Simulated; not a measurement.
**SiGeH6 (singlet): correlated methods under varied settings at a displaced geometry (v2)**

What do other methods and options give for SiGeH6 (singlet) at this geometry, and how long do they take?

Program: an electronic-structure code, Gaussian basis. Level of theory: the settings change from run to run. These are calculated values, not measurements.

11 further runs of the same task are left out: 1 for a mislabelled method, 4 that didn't finish, 6 set aside as unsound or not needed.

**1. The system**

The geometry is a PBE0/def2-TZVP stationary point (not a proven minimum) with its atoms shifted at random (size 0.100 Å). No spin-orbit coupling is included. The filled d shell of Ge may be among the frozen orbitals whatever the setting's name suggests; the logs give the count.

8 atoms, charge 0, spin multiplicity 1.

Atoms are counted from 1 here; the program's logs count them from 0.

Bond lengths: Si1–Ge2 2.215 Å, Si1–H3 1.498 Å, Si1–H4 1.545 Å, Si1–H5 1.638 Å, Ge2–H6 1.695 Å, Ge2–H7 1.471 Å, Ge2–H8 1.552 Å. Angles: Ge2–Si1–H3 113.4°, Ge2–Si1–H4 109.4°, Ge2–Si1–H5 112.6°, H3–Si1–H4 109.0°, H3–Si1–H5 107.2°, H4–Si1–H5 104.8°, Si1–Ge2–H6 115.3°, Si1–Ge2–H7 114.2°, Si1–Ge2–H8 114.4°, H6–Ge2–H7 103.3°, H6–Ge2–H8 103.1°, H7–Ge2–H8 105.0°.

**2. CISD/STO-3G**

Input file in.yaml:

```yaml
crystal:
  periodic: [false, false, false]
  atoms:
    - {symbol: Si, position_ang: [-1.571432, -0.008153, -0.006041]}
    - {symbol: Ge, position_ang: [0.642994, 0.008221, 0.004055]}
    - {symbol: H, position_ang: [-2.176479, 1.361935, -0.000511]}
    - {symbol: H, position_ang: [-2.085565, -0.788675, 1.223869]}
    - {symbol: H, position_ang: [-2.190157, -0.804707, -1.296727]}
    - {symbol: H, position_ang: [1.379965, -1.515851, -0.072019]}
    - {symbol: H, position_ang: [1.235423, 0.611854, 1.207318]}
    - {symbol: H, position_ang: [1.284472, 0.770177, -1.185830]}
basis:
  gaussian: {orbitals: STO-3G}
correlation: {active_space: {ras: {orbitals: [12, 0, 7], electrons: 24, max_holes: 2, max_particles: 2}, fixed_orbitals: true}}
output: {forces: true}
```

The run is started by

```sh
> dft run in.yaml --threads 1 --pin off --events-out ev --progress --plain --max-ram 2393MiB
```

Log:

```text
Functional definition: HF
  name "HF"
  cite "Fock, Z. Phys. 61, 126 (1930) doi:10.1007/BF01340294"
  parent pbe
  exchange = exact_x
  correlation = 0
355 factors; integrals over basis functions are off by at most 3.6e-5 eV
mean field evaluation 1: about -63696.4018 eV, gradient 1.1e1 eV
mean field evaluation 2: about -63696.4049 eV, gradient 1.1e1 eV
mean field evaluation 4: about -63696.9994 eV, gradient 6.2e-1 eV
mean field evaluation 8: about -63697.0017 eV, gradient 2.7e-6 eV
mean field -63697.00169004 eV, -2340.8216367307 hartree, gradient 7.7e-6 eV, S^2 0.000000; 0 other end points of the search recorded, 0 dependent functions left out
reference -63697.00169004 eV, -2340.8216367307 hartree; 26, 26 occupied and 7, 7 virtual orbitals, 355 factors
state -63700.24967482 eV, -2340.9409979697 hartree
the calculation of the forces begins
Total energy: -63700.24967482 eV, -2340.9409979697 hartree
Atom 0 at    -1.571432    -0.008153    -0.006041 Å, force    -4.411244    -2.021776    -1.027762 eV/Å
Atom 1 at     0.642994     0.008221     0.004055 Å, force     4.817123    -1.730680    -1.107974 eV/Å
Atom 2 at    -2.176479     1.361935    -0.000511 Å, force     0.566802    -1.127850     0.048814 eV/Å
Atom 3 at    -2.085565    -0.788675     1.223869 Å, force     0.661918     1.218001    -1.655671 eV/Å
Atom 4 at    -2.190157    -0.804707    -1.296727 Å, force     1.412206     1.768760     2.693875 eV/Å
Atom 5 at     1.379965    -1.515851    -0.072019 Å, force    -1.710078     2.863120     0.132450 eV/Å
Atom 6 at     1.235423     0.611854     1.207318 Å, force    -0.420526    -0.159214    -0.358152 eV/Å
Atom 7 at     1.284472     0.770177    -1.185830 Å, force    -0.916201    -0.810360     1.274419 eV/Å
Dipole moment:    -0.065095     0.046393     0.011854 e Å
```

Run time: 0.66 s. Hardware: 1 thread of Arm Neoverse V2, shared host.

From the report: 9,997 determinants.

**3. CCSD on RHF/cc-pVDZ**

in.yaml, as its differences from that of step 2:

```diff
@@ -12,4 +12,5 @@
 basis:
-  gaussian: {orbitals: STO-3G}
-correlation: {active_space: {ras: {orbitals: [12, 0, 7], electrons: 24, max_holes: 2, max_particles: 2}, fixed_orbitals: true}}
-output: {forces: true}
+  gaussian: {orbitals: cc-pVDZ}
+magnetization: {spin_polarized: false}
+correlation: {method: ccsd, electrons: outside_noble_gas}
+scf: {lower_state_search: full}
```

Same command.

Log:

```text
Functional definition: HF
  name "HF"
  cite "Fock, Z. Phys. 61, 126 (1930) doi:10.1007/BF01340294"
  parent pbe
  exchange = exact_x
  correlation = 0
766 factors; integrals over basis functions are off by at most 1.0e-3 eV
mean field evaluation 1: about -64427.9221 eV, gradient 1.2e1 eV
mean field evaluation 2: about -64427.9404 eV, gradient 1.2e1 eV
mean field evaluation 4: about -64428.8684 eV, gradient 8.4e-1 eV
mean field evaluation 8: about -64428.8716 eV, gradient 2.2e-4 eV
mean field -64428.87161014 eV, -2367.7173602149 hartree, gradient 2.2e-6 eV, S^2 0.000000; 0 other end points of the search recorded, 0 dependent functions left out
19 core orbitals not correlated: weight in the atoms' cores, before any rotation towards them, 0.999 or more for the frozen orbitals, at most 0.000 for the correlated occupied ones
reference -64428.87161014 eV, -2367.7173602149 hartree; 7, 7 occupied and 49, 49 virtual orbitals, 766 factors
second order -5.75894175 eV of doubles, -0.00000000 eV of singles
cycle   1  -6.77170836 eV  change    -1.0e0 eV  update   7.7e-2
cycle   2  -7.14229465 eV  change   -3.7e-1 eV  update   2.7e-2
cycle   3  -7.15769953 eV  change   -1.5e-2 eV  update   6.5e-3
cycle   4  -7.15515341 eV  change    2.5e-3 eV  update   2.1e-3
cycle   5  -7.15457030 eV  change    5.8e-4 eV  update   5.6e-4
cycle   6  -7.15444946 eV  change    1.2e-4 eV  update   1.5e-4
cycle   7  -7.15443702 eV  change    1.2e-5 eV  update   4.1e-5
cycle   8  -7.15445052 eV  change   -1.4e-5 eV  update   1.1e-5
Total energy: -64436.02606066 eV, -2367.9802814222 hartree
```

Run time: 1.7 s. Hardware: 1 thread of Arm Neoverse V2, shared host.

From the report: correlation -7.1545 eV; T1 0.013; largest double amplitude 0.04.

**4. BCCD(T) on UHF/6-31G**

in.yaml, as its differences from that of step 3:

```diff
@@ -12,5 +12,5 @@
 basis:
-  gaussian: {orbitals: cc-pVDZ}
-magnetization: {spin_polarized: false}
-correlation: {method: ccsd, electrons: outside_noble_gas}
-scf: {lower_state_search: full}
+  gaussian: {orbitals: 6-31G}
+magnetization: {spin_polarized: true, initial_magnetization: 0}
+correlation: {method: bccd_t, electrons: outside_noble_gas}
+output: {forces: true}
```

The command is unchanged.

Log:

```text
Functional definition: HF
  name "HF"
  cite "Fock, Z. Phys. 61, 126 (1930) doi:10.1007/BF01340294"
  parent pbe
  exchange = exact_x
  correlation = 0
582 factors; integrals over basis functions are off by at most 4.5e-4 eV
mean field evaluation 1: about -64417.7961 eV, gradient 7.5e0 eV
mean field evaluation 2: about -64417.8419 eV, gradient 7.6e0 eV
mean field evaluation 4: about -64418.4434 eV, gradient 1.1e0 eV
mean field evaluation 8: about -64418.4474 eV, gradient 2.1e-4 eV
mean field -64418.44738281 eV, -2367.3342769264 hartree, gradient 9.7e-7 eV, S^2 0.000000; 0 other end points of the search recorded, 0 dependent functions left out
19 core orbitals not correlated: weight in the atoms' cores, before any rotation towards them, 0.998 or more for the frozen orbitals, at most 0.001 for the correlated occupied ones
reference -64418.44738281 eV, -2367.3342769264 hartree; 7, 7 occupied and 28, 28 virtual orbitals, 582 factors
second order -3.15726156 eV of doubles, -0.00000000 eV of singles
cycle   1  -3.90346708 eV  change   -7.5e-1 eV  update   7.4e-2
cycle   2  -4.26011865 eV  change   -3.6e-1 eV  update   3.0e-2
cycle   3  -4.26958076 eV  change   -9.5e-3 eV  update   5.2e-3
cycle   4  -4.26990347 eV  change   -3.2e-4 eV  update   1.4e-3
cycle   5  -4.26996304 eV  change   -6.0e-5 eV  update   4.9e-4
cycle   6  -4.26987554 eV  change    8.7e-5 eV  update   1.1e-4
cycle   7  -4.26991927 eV  change   -4.4e-5 eV  update   3.5e-5
cycle   8  -4.26995042 eV  change   -3.1e-5 eV  update   8.9e-6
cycle   9  -4.26994649 eV  change    3.9e-6 eV  update   2.2e-6
cycle  10  -4.26994620 eV  change    2.8e-7 eV  update   6.3e-7
perturbative correction -0.06819211 eV, -0.0025060140 hartree
the calculation of the forces begins
mean field evaluation 16: about -64418.3866 eV, gradient 2.4e-1 eV
Total energy: -64422.78552113 eV, -2367.4937005691 hartree
Atom 0 at    -1.571432    -0.008153    -0.006041 Å, force    -3.612520    -1.459531    -0.799900 eV/Å
Atom 1 at     0.642994     0.008221     0.004055 Å, force     3.434993    -1.900327    -1.339389 eV/Å
Atom 2 at    -2.176479     1.361935    -0.000511 Å, force    -0.092229     0.316260     0.024427 eV/Å
Atom 3 at    -2.085565    -0.788675     1.223869 Å, force     0.080668     0.260188    -0.264134 eV/Å
Atom 4 at    -2.190157    -0.804707    -1.296727 Å, force     0.603505     0.740532     1.084853 eV/Å
Atom 5 at     1.379965    -1.515851    -0.072019 Å, force    -0.846728     1.177319     0.050729 eV/Å
Atom 6 at     1.235423     0.611854     1.207318 Å, force     0.506395     0.736716     1.477126 eV/Å
Atom 7 at     1.284472     0.770177    -1.185830 Å, force    -0.074084     0.128843    -0.233712 eV/Å
Dipole moment:    -0.049359     0.102982     0.045873 e Å
```

It took 5.5 s on 1 thread of Arm Neoverse V2, shared host.

From the report: ⟨S²⟩ of the determinant 0.000 (pure singlet: 0.00); correlation -4.3381 eV; largest double amplitude 0.04.

**5. CCSD(T) on UHF/cc-pVDZ**

in.yaml, as its differences from that of step 4:

```diff
@@ -12,5 +12,5 @@
 basis:
-  gaussian: {orbitals: 6-31G}
+  gaussian: {orbitals: cc-pVDZ}
 magnetization: {spin_polarized: true, initial_magnetization: 0}
-correlation: {method: bccd_t, electrons: outside_noble_gas}
-output: {forces: true}
+correlation: {method: ccsd_t, electrons: outside_noble_gas}
+scf: {lower_state_search: full}
```

Launched as before.

Log:

```text
Functional definition: HF
  name "HF"
  cite "Fock, Z. Phys. 61, 126 (1930) doi:10.1007/BF01340294"
  parent pbe
  exchange = exact_x
  correlation = 0
766 factors; integrals over basis functions are off by at most 1.0e-3 eV
mean field evaluation 1: about -64427.9221 eV, gradient 8.7e0 eV
mean field evaluation 2: about -64427.9404 eV, gradient 8.7e0 eV
mean field evaluation 4: about -64428.8683 eV, gradient 5.9e-1 eV
mean field evaluation 8: about -64428.8716 eV, gradient 2.0e-4 eV
mean field -64428.87161014 eV, -2367.7173602149 hartree, gradient 3.0e-6 eV, S^2 0.000000; 0 other end points of the search recorded, 0 dependent functions left out
19 core orbitals not correlated: weight in the atoms' cores, before any rotation towards them, 0.999 or more for the frozen orbitals, at most 0.000 for the correlated occupied ones
reference -64428.87161014 eV, -2367.7173602149 hartree; 7, 7 occupied and 49, 49 virtual orbitals, 766 factors
second order -5.75894174 eV of doubles, -0.00000000 eV of singles
cycle   1  -6.77170834 eV  change    -1.0e0 eV  update   7.7e-2
cycle   2  -7.14028521 eV  change   -3.7e-1 eV  update   2.7e-2
cycle   3  -7.15737350 eV  change   -1.7e-2 eV  update   6.6e-3
cycle   4  -7.15546890 eV  change    1.9e-3 eV  update   2.0e-3
cycle   5  -7.15463646 eV  change    8.3e-4 eV  update   5.9e-4
cycle   6  -7.15445155 eV  change    1.8e-4 eV  update   1.5e-4
cycle   7  -7.15443457 eV  change    1.7e-5 eV  update   4.3e-5
cycle   8  -7.15445032 eV  change   -1.6e-5 eV  update   1.1e-5
perturbative correction -0.16790912 eV, -0.0061705464 hartree
Total energy: -64436.19396958 eV, -2367.9864519610 hartree
```

Wall time 4.1 s (1 thread of Arm Neoverse V2, shared host).

From the report: ⟨S²⟩ of the determinant 0.000 (pure singlet: 0.00); correlation -7.3224 eV; T1 0.013; largest double amplitude 0.04.

**6. MP2 on RHF/cc-pVDZ**

in.yaml, as its differences from that of step 5:

```diff
@@ -13,4 +13,4 @@
   gaussian: {orbitals: cc-pVDZ}
-magnetization: {spin_polarized: true, initial_magnetization: 0}
-correlation: {method: ccsd_t, electrons: outside_noble_gas}
-scf: {lower_state_search: full}
+magnetization: {spin_polarized: false}
+correlation: {method: mp2, electrons: outside_noble_gas}
+output: {forces: true}
```

Launched as before.

Log:

```text
Functional definition: HF
  name "HF"
  cite "Fock, Z. Phys. 61, 126 (1930) doi:10.1007/BF01340294"
  parent pbe
  exchange = exact_x
  correlation = 0
766 factors; integrals over basis functions are off by at most 1.0e-3 eV
mean field evaluation 1: about -64427.9221 eV, gradient 1.2e1 eV
mean field evaluation 2: about -64427.9404 eV, gradient 1.2e1 eV
mean field evaluation 4: about -64428.8684 eV, gradient 8.4e-1 eV
mean field evaluation 8: about -64428.8716 eV, gradient 2.2e-4 eV
mean field -64428.87161014 eV, -2367.7173602149 hartree, gradient 2.2e-6 eV, S^2 0.000000; 0 other end points of the search recorded, 0 dependent functions left out
19 core orbitals not correlated: weight in the atoms' cores, before any rotation towards them, 0.999 or more for the frozen orbitals, at most 0.000 for the correlated occupied ones
reference -64428.87161014 eV, -2367.7173602149 hartree; 7, 7 occupied and 49, 49 virtual orbitals, 766 factors
second order -5.75894175 eV of doubles, -0.00000000 eV of singles
the calculation of the forces begins
Total energy: -64434.63055189 eV, -2367.9289974206 hartree
Atom 0 at    -1.571432    -0.008153    -0.006041 Å, force    -4.025903    -1.568518    -0.844600 eV/Å
Atom 1 at     0.642994     0.008221     0.004055 Å, force     3.628894    -2.062153    -1.417906 eV/Å
Atom 2 at    -2.176479     1.361935    -0.000511 Å, force     0.156564    -0.125878     0.028724 eV/Å
Atom 3 at    -2.085565    -0.788675     1.223869 Å, force     0.305921     0.529272    -0.659374 eV/Å
Atom 4 at    -2.190157    -0.804707    -1.296727 Å, force     0.866004     1.019195     1.517560 eV/Å
Atom 5 at     1.379965    -1.515851    -0.072019 Å, force    -1.083022     1.604408     0.070968 eV/Å
Atom 6 at     1.235423     0.611854     1.207318 Å, force     0.387378     0.640567     1.272836 eV/Å
Atom 7 at     1.284472     0.770177    -1.185830 Å, force    -0.235836    -0.036893     0.031792 eV/Å
Dipole moment:    -0.050982     0.093905     0.041163 e Å
```

Wall time 2.3 s (1 thread of Arm Neoverse V2, shared host).

**7. MRCISD+Q(relaxed)(2,7)/STO-3G**

in.yaml, as its differences from that of step 6:

```diff
@@ -12,5 +12,3 @@
 basis:
-  gaussian: {orbitals: cc-pVDZ}
-magnetization: {spin_polarized: false}
-correlation: {method: mp2, electrons: outside_noble_gas}
-output: {forces: true}
+  gaussian: {orbitals: STO-3G}
+correlation: {method: fic_mrcisd_q_relaxed, electrons: outside_noble_gas, active_space: {window: {electrons: 2, orbitals: 7}, states: [{multiplicity: 1, weights: [1, 1, 1, 1]}]}}
```

Launched as before.

Log:

```text
Functional definition: HF
  name "HF"
  cite "Fock, Z. Phys. 61, 126 (1930) doi:10.1007/BF01340294"
  parent pbe
  exchange = exact_x
  correlation = 0
507 factors; integrals over basis functions are off by at most 3.4e-8 eV
mean field evaluation 1: about -63696.4096 eV, gradient 1.1e1 eV
mean field evaluation 2: about -63696.4054 eV, gradient 1.1e1 eV
mean field evaluation 4: about -63696.9997 eV, gradient 6.2e-1 eV
mean field evaluation 8: about -63697.0020 eV, gradient 3.0e-6 eV
mean field -63697.00196355 eV, -2340.8216467818 hartree, gradient 2.1e-6 eV, S^2 0.000000; 0 other end points of the search recorded, 0 dependent functions left out
reference -63697.00196355 eV, -2340.8216467818 hartree; 26, 26 occupied and 7, 7 virtual orbitals, 507 factors
state -63697.10261053 eV, -2340.8253454903 hartree
state -63683.59465534 eV, -2340.3289372928 hartree
state -63683.20020795 eV, -2340.3144416185 hartree
state -63682.40211291 eV, -2340.2851121671 hartree
contracted CI cycle   1: correlation 0.00000000 eV, 0.0000000000 hartree, residual 1.05e1 eV
contracted CI cycle   2: correlation -2.93096534 eV, -0.1077109895 hartree, residual 2.33e0 eV
contracted CI cycle   3: correlation -3.07581386 eV, -0.1130340745 hartree, residual 5.42e-1 eV
contracted CI cycle   4: correlation -3.08298037 eV, -0.1132974388 hartree, residual 1.58e-1 eV
contracted CI cycle   5: correlation -3.08357077 eV, -0.1133191357 hartree, residual 4.59e-2 eV
contracted CI cycle   6: correlation -3.08362200 eV, -0.1133210185 hartree, residual 1.41e-2 eV
contracted CI cycle   7: correlation -3.08362709 eV, -0.1133212053 hartree, residual 4.06e-3 eV
contracted CI cycle   8: correlation -3.08362749 eV, -0.1133212203 hartree, residual 1.04e-3 eV
state -63697.10261053 eV, -2340.8253454903 hartree; corrected -63700.46117402 eV, -2340.9487704218 hartree
contracted CI cycle   1: correlation 0.00000000 eV, 0.0000000000 hartree, residual 1.06e1 eV
contracted CI cycle   2: correlation -3.47359095 eV, -0.1276521130 hartree, residual 2.58e0 eV
contracted CI cycle   3: correlation -3.67043749 eV, -0.1348860898 hartree, residual 7.69e-1 eV
contracted CI cycle   4: correlation -3.69027870 eV, -0.1356152409 hartree, residual 3.07e-1 eV
contracted CI cycle   5: correlation -3.69375929 eV, -0.1357431502 hartree, residual 1.40e-1 eV
contracted CI cycle   6: correlation -3.69454879 eV, -0.1357721638 hartree, residual 6.55e-2 eV
contracted CI cycle   7: correlation -3.69473950 eV, -0.1357791722 hartree, residual 3.63e-2 eV
contracted CI cycle   8: correlation -3.69480054 eV, -0.1357814154 hartree, residual 2.39e-2 eV
contracted CI cycle   9: correlation -3.69482310 eV, -0.1357822444 hartree, residual 1.33e-2 eV
contracted CI cycle  10: correlation -3.69482729 eV, -0.1357823985 hartree, residual 9.10e-3 eV
contracted CI cycle  11: correlation -3.69482882 eV, -0.1357824547 hartree, residual 7.43e-3 eV
contracted CI cycle  12: correlation -3.69482851 eV, -0.1357824433 hartree, residual 1.65e-3 eV
state -63683.59465534 eV, -2340.3289372928 hartree; corrected -63687.91264426 eV, -2340.4876204590 hartree
contracted CI cycle   1: correlation 0.00000000 eV, 0.0000000000 hartree, residual 1.05e1 eV
contracted CI cycle   2: correlation -3.37505892 eV, -0.1240311277 hartree, residual 2.48e0 eV
contracted CI cycle   3: correlation -3.56268542 eV, -0.1309262742 hartree, residual 7.77e-1 eV
contracted CI cycle   4: correlation -3.58371259 eV, -0.1316990087 hartree, residual 3.33e-1 eV
contracted CI cycle   5: correlation -3.58817861 eV, -0.1318631317 hartree, residual 1.64e-1 eV
contracted CI cycle   6: correlation -3.58914843 eV, -0.1318987722 hartree, residual 7.25e-2 eV
contracted CI cycle   7: correlation -3.58936139 eV, -0.1319065982 hartree, residual 3.64e-2 eV
contracted CI cycle   8: correlation -3.58939233 eV, -0.1319077351 hartree, residual 2.45e-2 eV
contracted CI cycle   9: correlation -3.58941663 eV, -0.1319086283 hartree, residual 2.90e-2 eV
contracted CI cycle  10: correlation -3.58941140 eV, -0.1319084358 hartree, residual 6.38e-3 eV
contracted CI cycle  11: correlation -3.58941292 eV, -0.1319084917 hartree, residual 5.48e-3 eV
contracted CI cycle  12: correlation -3.58941361 eV, -0.1319085172 hartree, residual 1.73e-3 eV
state -63683.20020795 eV, -2340.3144416185 hartree; corrected -63687.36537209 eV, -2340.4675085775 hartree
contracted CI cycle   1: correlation 0.00000000 eV, 0.0000000000 hartree, residual 1.06e1 eV
contracted CI cycle   2: correlation -3.36020208 eV, -0.1234851487 hartree, residual 2.52e0 eV
contracted CI cycle   3: correlation -3.56207363 eV, -0.1309037915 hartree, residual 7.57e-1 eV
contracted CI cycle   4: correlation -3.58520608 eV, -0.1317538933 hartree, residual 3.63e-1 eV
contracted CI cycle   5: correlation -3.59115252 eV, -0.1319724208 hartree, residual 2.09e-1 eV
contracted CI cycle   6: correlation -3.59320651 eV, -0.1320479035 hartree, residual 1.14e-1 eV
contracted CI cycle   7: correlation -3.59373062 eV, -0.1320671643 hartree, residual 5.56e-2 eV
contracted CI cycle   8: correlation -3.59385468 eV, -0.1320717234 hartree, residual 3.69e-2 eV
contracted CI cycle   9: correlation -3.59391302 eV, -0.1320738673 hartree, residual 2.54e-2 eV
contracted CI cycle  10: correlation -3.59391066 eV, -0.1320737806 hartree, residual 5.60e-2 eV
contracted CI cycle  11: correlation -3.59391332 eV, -0.1320738783 hartree, residual 6.65e-2 eV
contracted CI cycle  12: correlation -3.59392742 eV, -0.1320743965 hartree, residual 5.64e-3 eV
contracted CI cycle  13: correlation -3.59392912 eV, -0.1320744592 hartree, residual 4.89e-3 eV
contracted CI cycle  14: correlation -3.59393000 eV, -0.1320744913 hartree, residual 2.47e-3 eV
contracted CI cycle  15: correlation -3.59393023 eV, -0.1320744998 hartree, residual 1.11e-3 eV
state -63682.40211291 eV, -2340.2851121671 hartree; corrected -63686.54272532 eV, -2340.4372768665 hartree
Total energy: -63690.57047892 eV, -2340.5852940812 hartree
```

It took 3 s on 1 thread of Arm Neoverse V2, shared host.

From the report: 49 determinants; active occupations (of the averaged states) 1.24, 0.26, 0.25, 0.25, 0.00, 0.00, 0.00.

[end of part 1 of 2]
